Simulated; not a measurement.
**CaMg: a listed cell, distorted in several ways**

How do energy, forces, pressure and gap of CaMg change under moves of single atoms, random distortions, distortions that keep the symmetry, other functionals? Each case is one self-consistent run.

Computed with an electronic-structure code (DFT PBEsol, scalar-relativistic, plane waves, PAW, unless a step's input says otherwise).

## 1. Starting point

The structure is monoclinic, space group C2/m (No. 12). The conventional cell has a = 12.372 Å, b = 3.752 Å, c = 5.819 Å, α = 90.00°, β = 111.01°, γ = 90.00°. Ca (site symmetry m) has 7 Mg at 3.48 to 3.60 Å and 6 Ca at 3.75 to 3.90 Å as nearest neighbours. Mg (site symmetry m) is surrounded by 4 Mg at 3.09 to 3.75 Å and 7 Ca at 3.48 to 3.60 Å.

Structure file:

```cif
data_structure
_symmetry_space_group_name_H-M 'P 1'
_symmetry_Int_Tables_number 1
_cell_length_a 6.4641
_cell_length_b 6.4641
_cell_length_c 5.8190
_cell_angle_alpha 110.062
_cell_angle_beta 110.062
_cell_angle_gamma 33.739
_cell_volume 126.07
loop_
_atom_site_label
_atom_site_type_symbol
_atom_site_fract_x
_atom_site_fract_y
_atom_site_fract_z
_atom_site_occupancy
Ca1 Ca 0.10512 0.10512 0.82955 1
Ca2 Ca 0.89488 0.89488 0.17045 1
Mg1 Mg 0.35169 0.35169 0.63832 1
Mg2 Mg 0.64831 0.64831 0.36168 1
```

The structure comes from the Materials Project (structure only).

## 2. A change within the space group

The change: strain xx, yy, zz, yz, xz, xy = -3.3, -5.9, -2.4, +0.0, -0.8, +0.0 %; atoms moved by 0.10 Å root mean square, at most 0.13 Å.

input.yaml

```yaml
crystal:
  lattice:
    - [5.9789735431, -1.7655639971, -0.0491159794]
    - [5.9789735431, 1.7655639971, -0.0491159794]
    - [-2.059203949, 0.0, 5.3178967221]
  atoms:
    - { symbol: Ca, position: [0.1025956533, 0.1025956533, 0.8493139477] }
    - { symbol: Ca, position: [0.8974043467, 0.8974043467, 0.1506860523] }
    - { symbol: Mg, position: [0.3497150108, 0.3497150108, 0.6457277317] }
    - { symbol: Mg, position: [0.6502849892, 0.6502849892, 0.3542722683] }
basis:
  ecutwfc: 420
kpoints:
  mp_grid: { grid: [12, 12, 8] }
hamiltonian:
  xc: pbesol
scf:
  occupations: { method: gaussian, width: 0.1 }
output:
  forces: true
  stress: true
  eigenvalues: true
```

Started as:

```console
dft run input.yaml --threads 1 --pin off --max-ram 1331MiB --backend cpu --events-out ev --progress --plain --runs-dir out
```

The log of the run:

```text
Warning: RAYON_NUM_THREADS=1 ignored (pool sized by the plan → 1); use --threads N
Engine: dft, x86_64-unknown-linux-gnu
Pseudopotentials: kind: paw
Pseudopotential: Ca, paw, valence charge 10, recommended cutoff 420 eV (normal), Ca.paw
Pseudopotential: Mg, paw, valence charge 10, recommended cutoff 420 eV (normal), Mg.paw
Functional definition: PBEsol
  exchange = pbesol_x
  correlation = pbesol_c
Crystal: 4 atoms, lattice volume = 111.917 Å³
Basis set: ecut = 420 eV, 2185 PW (Γ), exchange–correlation on 90×90×80 points (8 copies of the dense FFT grid, shifted against one another)
Bands: 24, of which v1, the nominal top of the filled ones, is band 20 counted from 1 (19 counted from 0)
Symmetry: 4 space group operations
Space group: C2/m (ITA 12), of the structure as read, at distance tolerance 4.8e-5 Å
k-points: 320 of 1152
Non-local potential: Ca, projectors of the file, l = 0: 3, l = 1: 2, l = 2: 2
Non-local potential: Mg, projectors of the file, l = 0: 3, l = 1: 2, l = 2: 1
PAW form: soft (Blöchl's): semilocal exchange-correlation on the pseudo side does not see the compensation charge
PAW frozen core: Ca, regenerated for the run's functional, and the local potential with it (the file was generated under x = pbe(κ = 0.804, μ = 0.2195149727645171), c = pbe(β = 0.06672455060314922))
PAW frozen core: Mg, regenerated for the run's functional, and the local potential with it (the file was generated under x = pbe(κ = 0.804, μ = 0.2195149727645171), c = pbe(β = 0.06672455060314922))
PAW one-centre angular grid: Ca, 110 points (default); XC on 64 Gauss nodes
PAW one-centre angular grid: Mg, 110 points (default); XC on 64 Gauss nodes
Initial density: superposition of atomic densities (neutral atoms: chi_scale 0, normalization atom), corrected by the library's trained network
Initial wavefunctions: pseudopotential atomic-orbital guess
Functional: x = pbesol(κ = 0.804, μ = 0.12345679012345678), c = pbesol(β = 0.046)
SCF iter   1: F=—  HF=-7411.626175 eV  |F-HF|=—  |Δ(HF+E_count)|=         —  Δρ=2.56e-3  dr2=1.05e-2  ethr=1.77e-3  ⟨swp⟩=7.1  Hψ=39944  notcnv=0
preconditioner: auto → Kerker (q_TF=auto, 2.298 Å⁻¹)  [metal: Δε(μ)=0.005 eV  Ē_g=3.156 eV  σ=0.100 eV  W_gap=0.03  n_scr=22 (ndim 8)  ℏωp=9.9 eV  f_vac=0.000  D(μ)=2.95/eV (n_scr^D=18)]
SCF iter   2: F=—  HF=-7411.623300 eV  |F-HF|=—  |Δ(HF+E_count)|=   2.87e-3  Δρ=1.32e-3  dr2=3.67e-3  ethr=2.63e-5  ⟨swp⟩=1.7  Hψ=11482  notcnv=0
SCF iter   3: F=—  HF=-7411.622319 eV  |F-HF|=—  |Δ(HF+E_count)|=   9.81e-4  Δρ=3.56e-4  dr2=3.73e-4  ethr=9.16e-6  ⟨swp⟩=3.0  Hψ=13584  notcnv=0
SCF iter   4: F=—  HF=-7411.622234 eV  |F-HF|=—  |Δ(HF+E_count)|=   8.47e-5  Δρ=1.03e-4  dr2=1.52e-5  ethr=9.32e-7  ⟨swp⟩=2.1  Hψ=9750  notcnv=0
SCF iter   5: F=—  HF=-7411.622237 eV  |F-HF|=—  |Δ(HF+E_count)|=   2.78e-6  Δρ=3.34e-5  dr2=2.16e-6  ethr=3.81e-8  ⟨swp⟩=2.0  Hψ=14113  notcnv=0
SCF iter   6: F=—  HF=-7411.622236 eV  |F-HF|=—  |Δ(HF+E_count)|=   3.42e-7  Δρ=8.01e-6  dr2=1.61e-7  ethr=5.39e-9  ⟨swp⟩=2.0  Hψ=8956  notcnv=0
SCF iter   7: F=-7411.622236 eV  HF=-7411.622236 eV  |F-HF|=2.93e-9  |Δ(HF+E_count)|=   3.83e-8  Δρ=1.87e-6  dr2=6.15e-9  ethr=2.50e-10  ⟨swp⟩=5.3  Hψ=30446  notcnv=0
SCF 1 converged in 7 iterations: F = -7411.622236 eV  dr2 = 6.15e-9
SCF converged after 7 iterations
Free energy (F): -7411.622236 eV
Harris-Foulkes:  -7411.622236 eV  (|F-HF|=2.93e-9)
Internal energy: -7411.607401 eV  (E = F + TS)
E sigma→0 (E₀):  -7411.614819 eV
Entropy (-TS):   -0.014835 eV (-3.709 meV/atom)
Fermi energy:    6.156075 eV
--- Per-component energies (eV) ---
  E_band       = -1010.790309
  E_kinetic    = 705.672327
  E_local      = -4872.139478  (includes V_loc(G=0)·N_el)
  E_nonlocal   = 323.023578
  E_hartree    = 1714.032446
  E_xc         = -326.941201
  E_vxc        = -412.290642  (∫ρ·V_xc dr)
  E_paw        = -2236.007996  (= ΣΔE_a)
  E_vpaw       = -183.122462  (= ΣTr[D̂ρ^β])
  E_aug_tail   = -0.000016  (compensation charges beyond the density's cutoff)
  E_ewald      = -2719.602375
  E_core_change = 0.355313  (= ΣΔE_core)
  E_smearing   = -0.014835  (= −TS)
  E_closure    = 0.000000  (closes the sum)
  Σ components = -7411.622236   (vs F -7411.622236, Δ=0.00e0)
--- Forces (eV/Å), atoms counted from 1 ---
  atom   1  Ca     0.31062849    -0.00000000    -0.50256767
  atom   2  Ca    -0.31062849     0.00000000     0.50256767
  atom   3  Mg     0.18558590    -0.00000000    -0.26572139
  atom   4  Mg    -0.18558590     0.00000000     0.26572139
  max |Σ_I F_I| component: 5.55e-17 eV/Å
--- Stress (GPa, compression-positive) ---
        2.864598       0.000000       0.576490
        0.000000       3.341239      -0.000000
        0.576490      -0.000000       2.517342
  P = ⅓ Tr σ = 2.9077 GPa (29.077 kbar)
--- Band table (eV; the first three rows and the last of 320) ---
  k-point 0: bands = ["-69.1864", "-69.1832", "-36.1431", "-36.1308", "-36.1291", "-36.1251", "-36.1183", "-36.1175", "-35.0543", "-35.0315", "-16.2488", "-16.1822", "-16.1104", "-16.0871", "-16.0553", "-16.0536", "0.5820", "4.3460", "5.2193", "5.7882", "6.1393", "6.5752", "6.7222", "8.4514"]
  k-point 1: bands = ["-69.1864", "-69.1832", "-36.1430", "-36.1308", "-36.1291", "-36.1251", "-36.1183", "-36.1176", "-35.0539", "-35.0318", "-16.2492", "-16.1803", "-16.1130", "-16.0864", "-16.0564", "-16.0525", "0.6701", "4.0566", "5.2492", "5.6307", "5.9776", "6.8266", "7.0604", "8.4425"]
  k-point 2: bands = ["-69.1864", "-69.1832", "-36.1429", "-36.1308", "-36.1291", "-36.1251", "-36.1183", "-36.1177", "-35.0528", "-35.0329", "-16.2504", "-16.1747", "-16.1204", "-16.0848", "-16.0578", "-16.0510", "0.9262", "3.4449", "5.0932", "5.3717", "6.1779", "7.2736", "7.4293", "8.3370"]
  k-point 319: bands = ["-69.1864", "-69.1832", "-36.1431", "-36.1308", "-36.1294", "-36.1250", "-36.1183", "-36.1175", "-35.0430", "-35.0424", "-16.2210", "-16.2204", "-16.1007", "-16.0906", "-16.0669", "-16.0420", "1.7186", "2.9714", "4.1721", "4.1855", "7.2930", "7.6168", "8.0721", "8.3571"]
```

It took 16 s on 1 thread of an x86-64 CPU, shared host; peak memory 0.89 GiB.

## 3. Random moves and strain, cell strained

The change: strain xx, yy, zz, yz, xz, xy = +2.3, +5.1, +5.5, +0.0, +0.7, +0.8 %; atoms moved by 0.25 Å root mean square, at most 0.33 Å.

input.yaml

```yaml
crystal:
  lattice:
    - [6.312731091, -1.9206380181, 0.0437813659]
    - [6.3432320053, 2.0212206158, 0.0430685524]
    - [-2.0956198747, -0.017990041, 5.7177461588]
  atoms:
    - { symbol: Ca, position: [0.0942162376, 0.114473991, 0.8748871947] }
    - { symbol: Ca, position: [0.9117897876, 0.8554199234, 0.1366235663] }
    - { symbol: Mg, position: [0.3468235902, 0.3981076921, 0.6188252539] }
    - { symbol: Mg, position: [0.647173548, 0.6319962259, 0.3696621443] }
basis:
  ecutwfc: 420
kpoints:
  mp_grid: { grid: [10, 10, 6] }
hamiltonian:
  xc: pbesol
scf:
  occupations: { method: gaussian, width: 0.1 }
output:
  forces: true
  stress: true
  eigenvalues: true
```

Started as:

```console
dft run input.yaml --threads 1 --pin off --max-ram 1331MiB --backend cpu --events-out ev --progress --plain --runs-dir out
```

The log of the run:

```text
Warning: RAYON_NUM_THREADS=1 ignored (pool sized by the plan → 1); use --threads N
[... 7 set-up lines as earlier in the session ...]
Crystal: 4 atoms, lattice volume = 142.973 Å³
Basis set: ecut = 420 eV, 2807 PW (Γ), exchange–correlation on 90×90×90 points (8 copies of the dense FFT grid, shifted against one another)
Bands: 24, of which v1, the nominal top of the filled ones, is band 20 counted from 1 (19 counted from 0)
Symmetry: 1 space group operations
Space group: P1 (ITA 1), of the structure as read, at distance tolerance 5.2e-5 Å
k-points: 304 of 600 (time reversal used)
[... 10 set-up lines as earlier in the session ...]
SCF iter   1: F=—  HF=-7411.431653 eV  |F-HF|=—  |Δ(HF+E_count)|=         —  Δρ=1.85e-3  dr2=5.91e-3  ethr=1.77e-3  ⟨swp⟩=7.8  Hψ=39697  notcnv=0
preconditioner: auto → Kerker (q_TF=auto, 2.206 Å⁻¹)  [metal: Δε(μ)=0.003 eV  Ē_g=2.831 eV  σ=0.100 eV  W_gap=0.02  n_scr=28 (ndim 8)  ℏωp=8.8 eV  f_vac=0.000  D(μ)=3.14/eV (n_scr^D=16)]
SCF iter   2: F=—  HF=-7411.430104 eV  |F-HF|=—  |Δ(HF+E_count)|=   1.55e-3  Δρ=9.34e-4  dr2=1.69e-3  ethr=1.48e-5  ⟨swp⟩=2.9  Hψ=15028  notcnv=0
SCF iter   3: F=—  HF=-7411.429681 eV  |F-HF|=—  |Δ(HF+E_count)|=   4.23e-4  Δρ=2.88e-4  dr2=2.16e-4  ethr=4.22e-6  ⟨swp⟩=2.1  Hψ=12895  notcnv=0
SCF iter   4: F=—  HF=-7411.429643 eV  |F-HF|=—  |Δ(HF+E_count)|=   3.74e-5  Δρ=1.19e-4  dr2=3.15e-5  ethr=5.39e-7  ⟨swp⟩=2.0  Hψ=11483  notcnv=0
SCF iter   5: F=—  HF=-7411.429633 eV  |F-HF|=—  |Δ(HF+E_count)|=   1.03e-5  Δρ=3.63e-5  dr2=3.05e-6  ethr=7.88e-8  ⟨swp⟩=2.0  Hψ=12804  notcnv=0
SCF iter   6: F=—  HF=-7411.429632 eV  |F-HF|=—  |Δ(HF+E_count)|=   8.32e-7  Δρ=6.06e-6  dr2=1.33e-7  ethr=7.62e-9  ⟨swp⟩=2.0  Hψ=12953  notcnv=0
SCF iter   7: F=-7411.429632 eV  HF=-7411.429632 eV  |F-HF|=2.92e-9  |Δ(HF+E_count)|=   2.59e-8  Δρ=1.59e-6  dr2=5.66e-9  ethr=2.50e-10  ⟨swp⟩=6.2  Hψ=31140  notcnv=0
SCF 1 converged in 7 iterations: F = -7411.429632 eV  dr2 = 5.66e-9
SCF converged after 7 iterations
Free energy (F): -7411.429632 eV
Harris-Foulkes:  -7411.429632 eV  (|F-HF|=2.92e-9)
Internal energy: -7411.413842 eV  (E = F + TS)
E sigma→0 (E₀):  -7411.421737 eV
Entropy (-TS):   -0.015790 eV (-3.947 meV/atom)
Fermi energy:    4.373206 eV
--- Per-component energies (eV) ---
  E_band       = -1097.731051
  E_kinetic    = 697.368765
  E_local      = -5188.563210  (includes V_loc(G=0)·N_el)
  E_nonlocal   = 322.435025
  E_hartree    = 1831.554996
  E_xc         = -322.685231
  E_vxc        = -406.602525  (∫ρ·V_xc dr)
  E_paw        = -2236.968939  (= ΣΔE_a)
  E_vpaw       = -185.479862  (= ΣTr[D̂ρ^β])
  E_aug_tail   = -0.000015  (compensation charges beyond the density's cutoff)
  E_ewald      = -2514.910546
  E_core_change = 0.355313  (= ΣΔE_core)
  E_smearing   = -0.015790  (= −TS)
  E_closure    = -0.000000  (closes the sum)
  Σ components = -7411.429632   (vs F -7411.429632, Δ=0.00e0)
--- Forces (eV/Å), atoms counted from 1 ---
  atom   1  Ca     0.25773245    -0.04104964    -0.31069622
  atom   2  Ca     0.03015631     0.17453949     0.15617815
  atom   3  Mg    -0.32373415    -0.17847653    -0.05770205
  atom   4  Mg     0.03585147     0.04498762     0.21222170
  max |Σ_I F_I| component: 6.08e-6 eV/Å
--- Stress (GPa, compression-positive) ---
       -2.236789       0.007123       0.048895
        0.007123      -2.748342      -0.024665
        0.048895      -0.024665      -3.101283
  P = ⅓ Tr σ = -2.6955 GPa (-26.955 kbar)
--- Band table (eV; the first three rows and the last of 304) ---
  k-point 0: bands = ["-71.4886", "-71.4404", "-38.4335", "-38.4281", "-38.4272", "-38.3843", "-38.3821", "-38.3789", "-37.4499", "-37.3864", "-18.5609", "-18.5122", "-18.4792", "-18.4504", "-18.4473", "-18.4110", "-0.5304", "2.8026", "3.6341", "4.0938", "4.2438", "4.7719", "4.9505", "6.5354"]
  k-point 1: bands = ["-71.4886", "-71.4404", "-38.4335", "-38.4281", "-38.4272", "-38.3843", "-38.3821", "-38.3789", "-37.4498", "-37.3864", "-18.5609", "-18.5121", "-18.4793", "-18.4505", "-18.4475", "-18.4110", "-0.3988", "2.3949", "3.4547", "3.7917", "4.3893", "5.1369", "5.4082", "6.4768"]
  k-point 2: bands = ["-71.4886", "-71.4404", "-38.4335", "-38.4281", "-38.4272", "-38.3843", "-38.3821", "-38.3789", "-37.4498", "-37.3864", "-18.5609", "-18.5118", "-18.4793", "-18.4509", "-18.4479", "-18.4110", "-0.0219", "1.5610", "3.2470", "3.6086", "4.6553", "5.6974", "5.8480", "6.2039"]
  k-point 303: bands = ["-71.4886", "-71.4404", "-38.4335", "-38.4281", "-38.4272", "-38.3843", "-38.3821", "-38.3789", "-37.4493", "-37.3869", "-18.5392", "-18.5294", "-18.4805", "-18.4624", "-18.4409", "-18.4099", "0.6104", "1.3429", "2.4996", "2.5716", "5.4343", "5.6723", "6.3802", "6.6237"]
```

Run time: 36 s. Hardware: 1 thread of an x86-64 CPU, shared host; peak memory 1 GiB.

Sizes of the forces (eV/Å): Ca1 0.41, Ca2 0.24, Mg3 0.37, Mg4 0.22.

## 4. A change within the space group

Against the listed cell: strain xx, yy, zz, yz, xz, xy = +4.2, +8.6, +1.1, +0.0, +3.0, +0.0 %; atoms moved by 0.10 Å root mean square, at most 0.12 Å.

input.yaml

```yaml
crystal:
  lattice:
    - [6.444709323, -2.0374835876, 0.1866283501]
    - [6.444709323, 2.0374835876, 0.1866283501]
    - [-2.0092217976, 0.0, 5.4265260792]
  atoms:
    - { symbol: Ca, position: [0.1085604281, 0.1085604281, 0.8424734052] }
    - { symbol: Ca, position: [0.8914395719, 0.8914395719, 0.1575265948] }
    - { symbol: Mg, position: [0.343044562, 0.343044562, 0.643714034] }
    - { symbol: Mg, position: [0.656955438, 0.656955438, 0.356285966] }
basis:
  ecutwfc: 420
kpoints:
  mp_grid: { grid: [12, 12, 8] }
hamiltonian:
  xc: pbesol
scf:
  occupations: { method: gaussian, width: 0.1 }
output:
  forces: true
  stress: true
  eigenvalues: true
  populations: true
```

Started as:

```console
dft run input.yaml --threads 1 --pin off --max-ram 1331MiB --backend cpu --events-out ev --progress --plain --runs-dir out
```

The log of the run:

```text
Warning: RAYON_NUM_THREADS=1 ignored (pool sized by the plan → 1); use --threads N
[... 7 set-up lines as earlier in the session ...]
Crystal: 4 atoms, lattice volume = 144.039 Å³
Basis set: ecut = 420 eV, 2823 PW (Γ), exchange–correlation on 96×96×80 points (8 copies of the dense FFT grid, shifted against one another)
Bands: 24, of which v1, the nominal top of the filled ones, is band 20 counted from 1 (19 counted from 0)
[... 1 set-up line as earlier in the session ...]
Space group: C2/m (ITA 12), of the structure as read, at distance tolerance 5.2e-5 Å
k-points: 320 of 1152
[... 10 set-up lines as earlier in the session ...]
SCF iter   1: F=—  HF=-7411.479684 eV  |F-HF|=—  |Δ(HF+E_count)|=         —  Δρ=1.91e-3  dr2=7.07e-3  ethr=1.77e-3  ⟨swp⟩=8.0  Hψ=42850  notcnv=0
preconditioner: auto → Kerker (q_TF=auto, 2.204 Å⁻¹)  [metal: Δε(μ)=0.001 eV  Ē_g=2.865 eV  σ=0.100 eV  W_gap=0.01  n_scr=30 (ndim 8)  ℏωp=8.8 eV  f_vac=0.000  D(μ)=3.35/eV (n_scr^D=18)]
SCF iter   2: F=—  HF=-7411.477845 eV  |F-HF|=—  |Δ(HF+E_count)|=   1.84e-3  Δρ=9.69e-4  dr2=2.32e-3  ethr=1.77e-5  ⟨swp⟩=2.6  Hψ=14227  notcnv=0
SCF iter   3: F=—  HF=-7411.477296 eV  |F-HF|=—  |Δ(HF+E_count)|=   5.49e-4  Δρ=2.78e-4  dr2=2.70e-4  ethr=5.80e-6  ⟨swp⟩=2.5  Hψ=13867  notcnv=0
SCF iter   4: F=—  HF=-7411.477248 eV  |F-HF|=—  |Δ(HF+E_count)|=   4.87e-5  Δρ=1.25e-4  dr2=2.53e-5  ethr=6.74e-7  ⟨swp⟩=2.0  Hψ=14105  notcnv=0
SCF iter   5: F=—  HF=-7411.477250 eV  |F-HF|=—  |Δ(HF+E_count)|=   1.90e-6  Δρ=3.95e-5  dr2=3.43e-6  ethr=6.33e-8  ⟨swp⟩=2.0  Hψ=14120  notcnv=0
SCF iter   6: F=—  HF=-7411.477249 eV  |F-HF|=—  |Δ(HF+E_count)|=   8.57e-7  Δρ=7.19e-6  dr2=1.40e-7  ethr=8.57e-9  ⟨swp⟩=2.0  Hψ=13564  notcnv=0
SCF iter   7: F=-7411.477249 eV  HF=-7411.477249 eV  |F-HF|=3.64e-9  |Δ(HF+E_count)|=   2.90e-8  Δρ=1.57e-6  dr2=6.72e-9  ethr=2.50e-10  ⟨swp⟩=6.2  Hψ=35259  notcnv=0
SCF 1 converged in 7 iterations: F = -7411.477249 eV  dr2 = 6.72e-9
SCF converged after 7 iterations
Free energy (F): -7411.477249 eV
Harris-Foulkes:  -7411.477249 eV  (|F-HF|=3.64e-9)
Internal energy: -7411.460511 eV  (E = F + TS)
E sigma→0 (E₀):  -7411.468880 eV
Entropy (-TS):   -0.016737 eV (-4.184 meV/atom)
Fermi energy:    4.339050 eV
--- Per-component energies (eV) ---
  E_band       = -1099.781784
  E_kinetic    = 696.949131
  E_local      = -5222.852348  (includes V_loc(G=0)·N_el)
  E_nonlocal   = 322.287144
  E_hartree    = 1847.669459
  E_xc         = -322.621299
  E_vxc        = -406.511902  (∫ρ·V_xc dr)
  E_paw        = -2236.717241  (= ΣΔE_a)
  E_vpaw       = -184.995120  (= ΣTr[D̂ρ^β])
  E_aug_tail   = -0.000016  (compensation charges beyond the density's cutoff)
  E_ewald      = -2496.530654
  E_core_change = 0.355313  (= ΣΔE_core)
  E_smearing   = -0.016737  (= −TS)
  E_closure    = 0.000000  (closes the sum)
  Σ components = -7411.477249   (vs F -7411.477249, Δ=0.00e0)
--- Forces (eV/Å), atoms counted from 1 ---
  atom   1  Ca     0.01208898    -0.00000000    -0.16707124
  atom   2  Ca    -0.01208898     0.00000000     0.16707124
  atom   3  Mg     0.22580839     0.00000000    -0.10414124
  atom   4  Mg    -0.22580839    -0.00000000     0.10414124
  max |Σ_I F_I| component: 2.78e-17 eV/Å
--- Stress (GPa, compression-positive) ---
       -2.599100       0.000000      -0.801963
        0.000000      -3.483942       0.000000
       -0.801963       0.000000      -2.079190
  P = ⅓ Tr σ = -2.7207 GPa (-27.207 kbar)
--- Band table (eV; the first three rows and the last of 320) ---
  k-point 0: bands = ["-71.4362", "-71.4352", "-38.3806", "-38.3805", "-38.3795", "-38.3790", "-38.3745", "-38.3701", "-37.5526", "-37.5452", "-18.6491", "-18.6278", "-18.5976", "-18.5829", "-18.5825", "-18.5809", "-0.6123", "2.7276", "3.4918", "4.2555", "4.4458", "5.0010", "5.0905", "6.3583"]
  k-point 1: bands = ["-71.4362", "-71.4352", "-38.3806", "-38.3805", "-38.3795", "-38.3790", "-38.3745", "-38.3701", "-37.5524", "-37.5454", "-18.6492", "-18.6269", "-18.5981", "-18.5834", "-18.5830", "-18.5804", "-0.5329", "2.5367", "3.5565", "3.8045", "4.4944", "5.1381", "5.4621", "6.3639"]
  k-point 2: bands = ["-71.4362", "-71.4352", "-38.3806", "-38.3806", "-38.3795", "-38.3790", "-38.3745", "-38.3701", "-37.5520", "-37.5458", "-18.6495", "-18.6243", "-18.6000", "-18.5842", "-18.5841", "-18.5796", "-0.3013", "2.0387", "3.3166", "3.7981", "4.3430", "5.6275", "5.7459", "6.3464"]
  k-point 319: bands = ["-71.4362", "-71.4352", "-38.3806", "-38.3806", "-38.3795", "-38.3790", "-38.3745", "-38.3701", "-37.5491", "-37.5485", "-18.6419", "-18.6391", "-18.5944", "-18.5874", "-18.5835", "-18.5763", "0.4562", "1.5922", "2.4327", "2.5997", "5.3102", "6.1327", "6.2661", "6.4923"]
--- Löwdin populations: 4 sites ---
  site symbol       q [e]
     0     Ca      9.3559
     1     Ca      9.3559
     2     Mg      9.5776
     3     Mg      9.5776
  spilling = 0.053328 (of n_electrons = 40.000000)
```

Wall time 29 s (1 thread of an x86-64 CPU, shared host); peak memory 1 GiB.

Site by site:

| atom | Löwdin electrons |
| --- | --- |
| Ca1 | 9.36 |
| Ca2 | 9.36 |
| Mg3 | 9.58 |
| Mg4 | 9.58 |

The Löwdin counts miss 2.13 of the 40 electrons, which the atomic orbitals do not span, so they are no charges.

(Continued in part 2 of 2.)
